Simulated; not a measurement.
# Rh (Rhodium) (100): surface energy and levels

This session takes Rh (Rhodium) and sets out to cut the (100) surface, relax it and get its surface energy and levels.

The COD entry's cell or inner coordinates are ideal or old and differ from later refinements, so a difference from it is no clean test against experiment.

Computed with an electronic-structure code (DFT LDA, scalar-relativistic, plane waves, PAW, unless a step's input says otherwise).

2 further runs of the same task are left out: 2 set aside as unsound or not needed.

## (1) The system as given

The structure is cubic, space group Fm-3m (No. 225). The conventional cell has a = 3.754 Å, b = 3.754 Å, c = 3.754 Å, α = 90.00°, β = 90.00°, γ = 90.00°. Rh (site symmetry m-3m) is surrounded by 12 Rh at 2.65 Å.

Structure file:

```
Rh
1.0
     0.00000    1.87684    1.87684
     1.87684    0.00000    1.87684
     1.87684    1.87684    0.00000
Rh
1
Direct
  0.00000 0.00000 0.00000
```

This cell was relaxed beforehand with the same method: volume 13.22 Å³/atom, gap on the mesh none (metal).

## (2) Bulk reference on the slab's mesh

input.yaml

```yaml
crystal:
  lattice:
    - [2.6542592381, 0.0, 0.0]
    - [0.0, 2.6542592381, 0.0]
    - [1.3271296191, 1.3271296191, 1.8768447063]
  atoms:
    - { symbol: Rh, position: [0.0, 0.0, 0.0] }
basis:
  ecutwfc: 420
kpoints:
  mp_grid: { grid: [13, 13, 18] }
hamiltonian:
  xc: lda
scf:
  occupations: { method: gaussian, width: 0.1 }
output:
  forces: true
  stress: true
  eigenvalues: true
```

Started as:

```bash
$ dft run input.yaml --threads 1 --pin off --max-ram 2560MiB --backend cpu --events-out ev --progress --plain --runs-dir out
```

The program printed (excerpt; [...] marks lines left out):

```text
Warning: crystal.symmetry: narrowed to the stabiliser of the k-point mesh — unitary ops 48 → 4; excluded 44 operations that carry a point of the 13×13×18 mesh (shift [0, 0, 0]) off the mesh (the run samples exactly the mesh kpoints.mp_grid names, as under crystal.symmetry.detect: false, [...]
Warning: RAYON_NUM_THREADS=1 ignored (pool sized by the plan → 1); use --threads N
[...]
Pseudopotentials: kind: paw
Pseudopotential: Rh, paw, valence charge 17, recommended cutoff 420 eV (normal), Rh.paw
Functional definition: SPW92
[...]
Crystal: 1 atoms, lattice volume = 13.223 Å³
Basis set: ecut = 420 eV, 259 PW (Γ)
Bands: 13, of which v1, the nominal top of the filled ones, is band 9 counted from 1 (8 counted from 0)
Symmetry: 4 space group operations
k-points: 826 of 3042
[...]
SCF iter   1: F=—  HF=-6278.655326 eV  |F-HF|=—  |Δ(HF+E_count)|=         —  Δρ=1.05e-2  dr2=8.25e-3  ethr=1.77e-3  ⟨swp⟩=4.7  Hψ=58326  notcnv=0
[...]
SCF iter   6: F=-6278.652825 eV  HF=-6278.652825 eV  |F-HF|=9.89e-10  |Δ(HF+E_count)|=   1.86e-9  Δρ=9.02e-6  dr2=2.09e-9  ethr=2.10e-10  ⟨swp⟩=3.0  Hψ=41103  notcnv=0
[...]
SCF converged after 6 iterations
Free energy (F): -6278.652825 eV
[...]
E sigma→0 (E₀):  -6278.649728 eV
Entropy (-TS):   -0.006194 eV (-6.194 meV/atom)
Fermi energy:    23.208070 eV
[...]
--- Forces (eV/Å), atoms counted from 1 ---
  atom   1  Rh     0.00000000     0.00000000     0.00000000
[...]
--- Stress (GPa, compression-positive) ---
       -0.044295       0.036473      -0.026247
        0.036473      -0.044295      -0.026247
       -0.026247      -0.026247       0.139617
  P = ⅓ Tr σ = 0.0170 GPa (0.170 kbar)
--- Band table (eV; the first three rows and the last of 826) ---
  k-point 0: bands = ["-55.6432", "-23.1190", "-23.1183", "-23.1122", "14.8665", "19.9080", "19.9100", "19.9101", "22.1643", "22.1705", "38.9475", "44.4372", "44.4376"]
[...]
```

Wall time 9.6 s (1 thread of Intel Xeon Platinum 8259CL at 2.50GHz (Skylake/Cascade Lake), shared host); peak memory 0.46 GiB.

The bulk reference has the slab's in-plane cell, mesh and smearing. Its energy with the smearing taken to zero: -6278.6497 eV/atom.

## (3) Cutting the (100) slab

Planes are indexed in the bulk's conventional cell (Fm-3m (No. 225)), a = 3.754 Å, b = 3.754 Å, c = 3.754 Å, α = 90.00°, β = 90.00°, γ = 90.00°.

The slab is a (100) slab, 11.3 Å thick as cut, with 15 Å of vacuum; its outer planes are Rh (top) and Rh (bottom).

The slab as cut. Layers, bottom to top:

```csv
plane,atoms per cell,height over the lowest (Å)
1,Rh,0.00
2,Rh,1.88
3,Rh,3.75
4,Rh,5.63
5,Rh,7.51
6,Rh,9.38
7,Rh,11.26
```

## (4) Single point on the unrelaxed (100) slab

A dipole layer in the vacuum cancels the field that periodic copies would set up if the slab's two faces differ.

input.yaml

```yaml
crystal:
  lattice:
    - [2.6542592381, 0.0, 0.0]
    - [0.0, 2.6542592381, 0.0]
    - [0.0, 0.0, 26.2610682379]
  atoms:
    - { symbol: Rh, position: [0.5, 0.5, 0.2855938659] }
    - { symbol: Rh, position: [0.0, 0.0, 0.3570625772] }
    - { symbol: Rh, position: [0.5, 0.5, 0.4285312886] }
    - { symbol: Rh, position: [0.0, 0.0, 0.5] }
    - { symbol: Rh, position: [0.5, 0.5, 0.5714687114] }
    - { symbol: Rh, position: [0.0, 0.0, 0.6429374228] }
    - { symbol: Rh, position: [0.5, 0.5, 0.7144061341] }
basis:
  ecutwfc: 420
kpoints:
  mp_grid: { grid: [13, 13, 1] }
hamiltonian:
  xc: lda
scf:
  occupations: { method: gaussian, width: 0.1 }
output:
  forces: true
  stress: true
  eigenvalues: true
  write_density: true
  write_potential: true
  elf: true
  volumetric_format: npy
efield:
  axis: 3
  dipole_correction: true
```

Started as:

```bash
$ dft run input.yaml --threads 1 --pin off --max-ram 2560MiB --backend cpu --events-out ev --progress --plain --runs-dir out
```

The program printed:

```text
Warning: RAYON_NUM_THREADS=1 ignored (pool sized by the plan → 1); use --threads N
Engine: dft, x86_64-unknown-linux-gnu
[... 3 set-up lines as earlier in the session ...]
  exchange = slater_x
  correlation = pw_c
Crystal: 7 atoms, lattice volume = 185.012 Å³
Basis set: ecut = 420 eV, 3611 PW (Γ)
Bands: 72, of which v1, the nominal top of the filled ones, is band 60 counted from 1 (59 counted from 0)
Symmetry: 8 space group operations
k-points: 28 of 169
Non-local potential: Rh, projectors of the file, l = 0: 3, l = 1: 2, l = 2: 2, l = 3: 1
PAW form: soft (Blöchl's): semilocal exchange-correlation on the pseudo side does not see the compensation charge
PAW frozen core: Rh, regenerated for the run's functional, and the local potential with it (the file was generated under x = pbe(κ = 0.804, μ = 0.2195149727645171), c = pbe(β = 0.06672455060314922))
PAW one-centre angular grid: Rh, 590 points (default); XC on 64 Gauss nodes
Initial density: superposition of atomic densities (neutral atoms: chi_scale 0, normalization atom), corrected by the library's trained network
Initial wavefunctions: pseudopotential atomic-orbital guess
Functional: x = slater, c = lda
SCF iter   1: F=—  HF=-43947.892681 eV  |F-HF|=—  |Δ(HF+E_count)|=         —  Δρ=1.09e-2  dr2=6.78e-1  ethr=1.77e-3  p=0.000 e·Å  D=9.30e-14 V/Å  ΔV_dip=-0.00 eV  dr2_dipole=3.56e-7  V_vac-E_F(+/−)=4.97/4.97 eV  ⟨swp⟩=8.0  Hψ=9150  notcnv=0  defer=20
efield: sawtooth ramp at fractional position 0.9500 (placed from the atoms, in the widest stretch of the axis that holds none; the zero of the levels goes with the place), width 0.1000; the density the first Hamiltonian is built on has a dipole p = 0.000 e·Å; the dipole correction subtracts the counter field D = 9.30e-14 V/Å, which shifts the + side's vacuum level by -0.00 eV against the − side's; the planar-averaged density in the ramp window peaks in size at 9.3e-5 e/Å³
preconditioner: auto → LDOS  [metal: Δε(μ)=0.006 eV  Ē_g=6.015 eV  σ=0.100 eV  W_gap=0.03  n_scr=48 (ndim 8)  ℏωp=21.7 eV  f_vac=0.452  D(μ)=8.77/eV (n_scr^D=84)  β→1.0]
SCF iter   2: F=—  HF=-43947.876398 eV  |F-HF|=—  |Δ(HF+E_count)|=   1.63e-2  Δρ=8.95e-3  dr2=1.19e-1  ethr=5.69e-4  p=0.000 e·Å  D=9.98e-6 V/Å  ΔV_dip=-0.00 eV  dr2_dipole=1.46e-6  V_vac-E_F(+/−)=5.41/5.41 eV  ⟨swp⟩=2.0  Hψ=3351  notcnv=0  defer=119
SCF iter   3: F=—  HF=-43947.844952 eV  |F-HF|=—  |Δ(HF+E_count)|=   3.14e-2  Δρ=1.35e-3  dr2=3.85e-3  ethr=1.00e-4  p=0.000 e·Å  D=2.50e-6 V/Å  ΔV_dip=-0.00 eV  dr2_dipole=1.22e-7  V_vac-E_F(+/−)=5.36/5.36 eV  ⟨swp⟩=3.3  Hψ=4509  notcnv=0  defer=119
SCF iter   4: F=—  HF=-43947.844339 eV  |F-HF|=—  |Δ(HF+E_count)|=   6.12e-4  Δρ=3.86e-4  dr2=9.33e-4  ethr=3.24e-6  p=0.000 e·Å  D=2.00e-6 V/Å  ΔV_dip=-0.00 eV  dr2_dipole=2.80e-9  V_vac-E_F(+/−)=5.40/5.40 eV  ⟨swp⟩=2.9  Hψ=3598  notcnv=0  defer=119
SCF iter   5: F=—  HF=-43947.844256 eV  |F-HF|=—  |Δ(HF+E_count)|=   8.32e-5  Δρ=1.50e-4  dr2=9.86e-5  ethr=7.84e-7  p=0.000 e·Å  D=1.40e-6 V/Å  ΔV_dip=-0.00 eV  dr2_dipole=5.15e-11  V_vac-E_F(+/−)=5.43/5.43 eV  ⟨swp⟩=2.1  Hψ=2591  notcnv=0  defer=119
SCF iter   6: F=—  HF=-43947.844257 eV  |F-HF|=—  |Δ(HF+E_count)|=   1.14e-6  Δρ=6.58e-5  dr2=1.97e-5  ethr=8.28e-8  p=0.000 e·Å  D=3.96e-7 V/Å  ΔV_dip=-0.00 eV  dr2_dipole=1.59e-10  V_vac-E_F(+/−)=5.45/5.45 eV  ⟨swp⟩=2.1  Hψ=2714  notcnv=0  defer=107
SCF iter   7: F=—  HF=-43947.844252 eV  |F-HF|=—  |Δ(HF+E_count)|=   4.99e-6  Δρ=2.23e-5  dr2=1.12e-6  ethr=1.66e-8  p=0.000 e·Å  D=2.36e-7 V/Å  ΔV_dip=-0.00 eV  dr2_dipole=2.13e-10  V_vac-E_F(+/−)=5.45/5.45 eV  ⟨swp⟩=2.3  Hψ=2989  notcnv=0  defer=101
SCF iter   8: F=—  HF=-43947.844254 eV  |F-HF|=—  |Δ(HF+E_count)|=   1.66e-6  Δρ=7.99e-6  dr2=1.64e-7  ethr=9.42e-10  p=0.000 e·Å  D=1.13e-7 V/Å  ΔV_dip=-0.00 eV  dr2_dipole=2.48e-13  V_vac-E_F(+/−)=5.46/5.46 eV  ⟨swp⟩=2.9  Hψ=3417  notcnv=0  defer=97
SCF iter   9: F=-43947.844254 eV  HF=-43947.844254 eV  |F-HF|=2.13e-9  |Δ(HF+E_count)|=   2.64e-7  Δρ=2.57e-6  dr2=1.70e-8  ethr=8.40e-11  p=0.000 e·Å  D=4.87e-8 V/Å  ΔV_dip=-0.00 eV  dr2_dipole=3.21e-12  V_vac-E_F(+/−)=5.46/5.46 eV  ⟨swp⟩=18.8  Hψ=16847  notcnv=0
SCF 1 converged in 9 iterations: F = -43947.844254 eV  dr2 = 1.70e-8
WARN: The output density's exchange-correlation potential varies sharply where the density is thin. Do not read a vacuum level from v_tot or v_xc, or from such a field of the output density. On a cell that repeats whose density bears no net charge and no dipole along the vacuum's axis use v_es (v_loc + v_h of the components); under efield.dipole_correction with no amplitude use v_es + v_field, which holds any external_charges[].barrier, or the levels of the report's work_function block, which leave it out; under a non-zero efield.amplitude the vacuum is tilted and has no level; on a cell that repeats and bears such a dipole with no correction it is tilted too, and efield.dipole_correction with no amplitude gives each side of its ramp a level where efield: is served; in a cell that repeats whose density bears a net charge (total_charge, or a fill off its count) it is curved and has none; of a slab under crystal.periodic whose density bears no net charge use v_es, which has a level on each side, short of where the two are joined; of another it falls or rises all the way out and has none; of a slab beside external_charges read slab_vacuum_level instead, which it has where they leave it neutral. The grid or the basis barely resolves most such structure, and the values can differ between equally converged runs; as a rule a tighter scf.convergence.dr2_threshold does not remove it. Where the density itself ripples (under the LDA too) a higher basis.ecutwfc lessens it. The files hold the spikes' plane waves up to the density's cutoff. Files: v_tot_of_output_density and the like, and their columns of v_z.tsv (output.write_potential); v_xc_of_output_density and the like, and their columns of v_comp_z.tsv (output.write_potential_components). Measured: with its Gaussian average of σ = 0.25 Å subtracted twice, the exchange-correlation potential is over 0.1 eV at 58 of the grid points where the equally averaged density (valence and model cores) is under 1e-3 e/Å³, and 0.203 eV at the most among them, at an averaged density of 4.5e-5 e/Å³. The input density's (outcome.potential() and, of a run that writes arrays, v_tot and v_xc) is over 0.1 eV, so measured, at 60 points of its own thin density, 0.202 eV at the most. See output.write_potential in the manual, Limitations
SCF converged after 9 iterations
Free energy (F): -43947.844254 eV
Harris-Foulkes:  -43947.844254 eV  (|F-HF|=2.13e-9)
Internal energy: -43947.797731 eV  (E = F + TS)
E sigma→0 (E₀):  -43947.820992 eV
Entropy (-TS):   -0.046523 eV (-6.646 meV/atom)
Fermi energy:    8.889335 eV
Dipole field:    D = -0.000002 V/Å  (p = -0.000003 e·Å, saw-weighted, corrected)
Work function:   Φ+ = 5.4557 eV   Φ− = 5.4557 eV
Levels:          The Fermi level and band energies are counted from a zero that moves with the ramp; work functions are not
--- Per-component energies (eV) ---
  E_band       = -2190.505371
  E_kinetic    = 4016.487024
  E_local      = -211917.604676  (includes V_loc(G=0)·N_el)
  E_nonlocal   = 2526.154774
  E_hartree    = 103525.307634
  E_xc         = -1542.934277
  E_vxc        = -1945.326205  (∫ρ·V_xc dr)
  E_paw        = -24248.526073  (= ΣΔE_a)
  E_vpaw       = -1920.828979  (= ΣTr[D̂ρ^β])
  E_aug_tail   = 0.005117  (compensation charges beyond the density's cutoff)
  E_efield     = 0.000000  (sawtooth field / dipole correction)
  E_vefield    = 0.000000  (∫n·V_field dr)
  E_ewald      = 83688.955370
  E_core_change = 4.357375  (= ΣΔE_core)
  E_smearing   = -0.046523  (= −TS)
  E_closure    = 0.000000  (closes the sum)
  Σ components = -43947.844254   (vs F -43947.844254, Δ=0.00e0)
--- Forces (eV/Å), atoms counted from 1 ---
  atom   1  Rh     0.00000000     0.00000000     0.65476777
  atom   2  Rh    -0.00000000     0.00000000    -0.56731672
  atom   3  Rh    -0.00000000     0.00000000    -0.18272732
  atom   4  Rh     0.00000000     0.00000000     0.00000003
  atom   5  Rh     0.00000000    -0.00000000     0.18272739
  atom   6  Rh     0.00000000    -0.00000000     0.56731681
  atom   7  Rh    -0.00000000    -0.00000000    -0.65476717
  max |Σ_I F_I| component: 7.88e-7 eV/Å
--- Stress (GPa, compression-positive) ---
       -3.900935      -0.000000       0.000000
       -0.000000      -3.900935      -0.000000
        0.000000      -0.000000      -2.100207
  P = ⅓ Tr σ = -3.3007 GPa (-33.007 kbar)
--- Band table (eV; the first three rows and the last of 28) ---
  k-point 0: bands = ["-69.9785", "-69.9533", "-69.8780", "-69.8563", "-69.8115", "-69.2181", "-69.2181", "-38.2081", "-38.0875", "-37.8725", "-37.7499", "-37.7499", "-37.7039", "-37.7010", "-37.7010", "-37.6004", "-37.6004", "-37.5448", "-37.5448", "-37.5227", "-37.4779", "-37.4779", "-37.0209", "-37.0204", "-36.9833", "-36.9833", "-36.9833", "-36.9833", "0.8085", "1.5611", "2.3105", "2.5199", "2.6550", "2.7114", "3.0237", "3.4545", "3.4977", "3.5708", "4.1810", "4.8153", "5.3047", "5.5316", "5.7305", "5.7305", "6.1821", "6.1821", "6.8917", "6.8917", "6.9414", "7.0235", "7.4689", "7.7231", "7.7231", "7.7428", "7.8679", "7.9111", "8.1389", "8.4893", "8.6324", "8.6324", "8.8557", "9.2270", "9.3029", "9.3845", "9.3845", "9.5170", "9.5624", "9.8214", "9.8214", "10.6633", "11.6540", "14.1765"]
  k-point 1: bands = ["-69.9738", "-69.9495", "-69.8754", "-69.8548", "-69.8109", "-69.2157", "-69.2156", "-38.1977", "-38.0870", "-37.8921", "-37.7755", "-37.7439", "-37.7267", "-37.7055", "-37.6964", "-37.6027", "-37.5978", "-37.5949", "-37.5443", "-37.5050", "-37.5031", "-37.4794", "-37.0198", "-37.0197", "-37.0065", "-37.0063", "-36.9817", "-36.9817", "0.9680", "1.7036", "2.4242", "2.6398", "2.7702", "2.8233", "3.1348", "3.5490", "3.6107", "3.6908", "4.2608", "4.8619", "5.3219", "5.6119", "5.7178", "5.7761", "6.1061", "6.1864", "6.3925", "6.8234", "6.8974", "7.2793", "7.3940", "7.4940", "7.5441", "7.7569", "7.8584", "8.0777", "8.1028", "8.3322", "8.4419", "8.5451", "8.9270", "8.9411", "9.0654", "9.1124", "9.3928", "9.4348", "9.5849", "9.8333", "10.0298", "11.3615", "12.4543", "14.3149"]
  k-point 2: bands = ["-69.9605", "-69.9387", "-69.8681", "-69.8507", "-69.8096", "-69.2090", "-69.2090", "-38.1696", "-38.0912", "-37.9492", "-37.8485", "-37.7737", "-37.7331", "-37.7266", "-37.6833", "-37.6635", "-37.6396", "-37.5906", "-37.5492", "-37.5435", "-37.5070", "-37.4841", "-37.0760", "-37.0759", "-37.0116", "-37.0115", "-36.9772", "-36.9772", "1.4155", "2.0738", "2.6825", "2.8746", "3.0173", "3.1568", "3.5519", "3.6900", "3.7568", "4.1584", "4.6624", "5.0775", "5.2965", "5.7943", "5.8168", "5.9018", "5.9797", "5.9923", "6.1794", "6.3211", "6.6355", "7.0352", "7.1759", "7.3477", "7.6201", "7.7142", "7.7435", "7.8082", "7.9012", "7.9976", "8.2033", "8.3211", "8.4031", "8.7902", "8.9616", "9.1946", "9.4230", "9.4812", "9.7000", "9.7590", "10.9916", "12.4697", "13.7701", "14.7288"]
  k-point 27: bands = ["-69.8354", "-69.8352", "-69.7947", "-69.7946", "-69.7699", "-69.1327", "-69.1327", "-38.2193", "-38.2170", "-38.1445", "-38.1421", "-38.0143", "-38.0032", "-37.9185", "-37.9041", "-37.8227", "-37.7992", "-37.7978", "-37.7856", "-37.7488", "-37.7442", "-37.7218", "-37.3604", "-37.3603", "-37.3597", "-37.3597", "-36.9833", "-36.9833", "2.4010", "2.4121", "2.7509", "2.7611", "2.8996", "2.9894", "3.2895", "3.3287", "3.4304", "3.9792", "4.0929", "4.2180", "4.2262", "5.2892", "5.3209", "6.5693", "6.6245", "7.8413", "7.9043", "8.0029", "8.0549", "8.4793", "8.7484", "8.9885", "9.2640", "9.3108", "9.3288", "9.3499", "9.6719", "9.8071", "9.8327", "9.8538", "9.8657", "10.3679", "10.3987", "12.5286", "13.2711", "14.1149", "14.7746", "15.8550", "16.5571", "17.4716", "18.3619", "18.7514"]
```

Run time: 53 s. Hardware: 1 thread of Intel Xeon Platinum 8259CL at 2.50GHz (Skylake/Cascade Lake), shared host; peak memory 0.57 GiB.

This gives work function 5.46 eV.

Density in a lattice plane of the grid's cell (edges 2.65 and 26.26 Å, at 0.500 of the third edge), which holds Rh.

Ten even steps from '0' (0.00 e/Å³) to '9' (9.97 e/Å³):
```
000000
000000
000000
000000
000000
005950
000000
001210
003630
000000
003630
001210
000000
005950
000000
000000
000000
000000
000000
000000
```
Columns run along the first of these edges and rows up along the second, over one cell in 6 and 20 even steps from the bottom left corner. Atoms in the plane (fractional): Rh at (0.50, 0.29), Rh at (0.50, 0.43), Rh at (0.50, 0.57), Rh at (0.50, 0.71).

ELF in the same plane.

Values, 12 rows by 6 columns:
```
0.00 0.00 0.00 0.00 0.00 0.00
0.01 0.01 0.01 0.01 0.01 0.01
0.26 0.21 0.28 0.39 0.28 0.21
0.26 0.26 0.23 0.21 0.23 0.26
0.27 0.30 0.68 0.77 0.68 0.30
0.28 0.25 0.21 0.18 0.21 0.25
0.27 0.30 0.68 0.77 0.68 0.30
0.26 0.26 0.23 0.21 0.23 0.26
0.26 0.21 0.28 0.39 0.28 0.21
0.01 0.01 0.01 0.01 0.01 0.01
0.00 0.00 0.00 0.00 0.00 0.00
0.00 0.00 0.00 0.00 0.00 0.00
```
Columns run along the first of these edges and rows up along the second, over one cell in 6 and 12 even steps from the bottom left corner. Atoms in the plane (fractional): Rh at (0.50, 0.29), Rh at (0.50, 0.43), Rh at (0.50, 0.57), Rh at (0.50, 0.71).

Both are smooth fields of the valence electrons: close to the nuclei they are not physical.

(Part 1 of 2 ends here.)
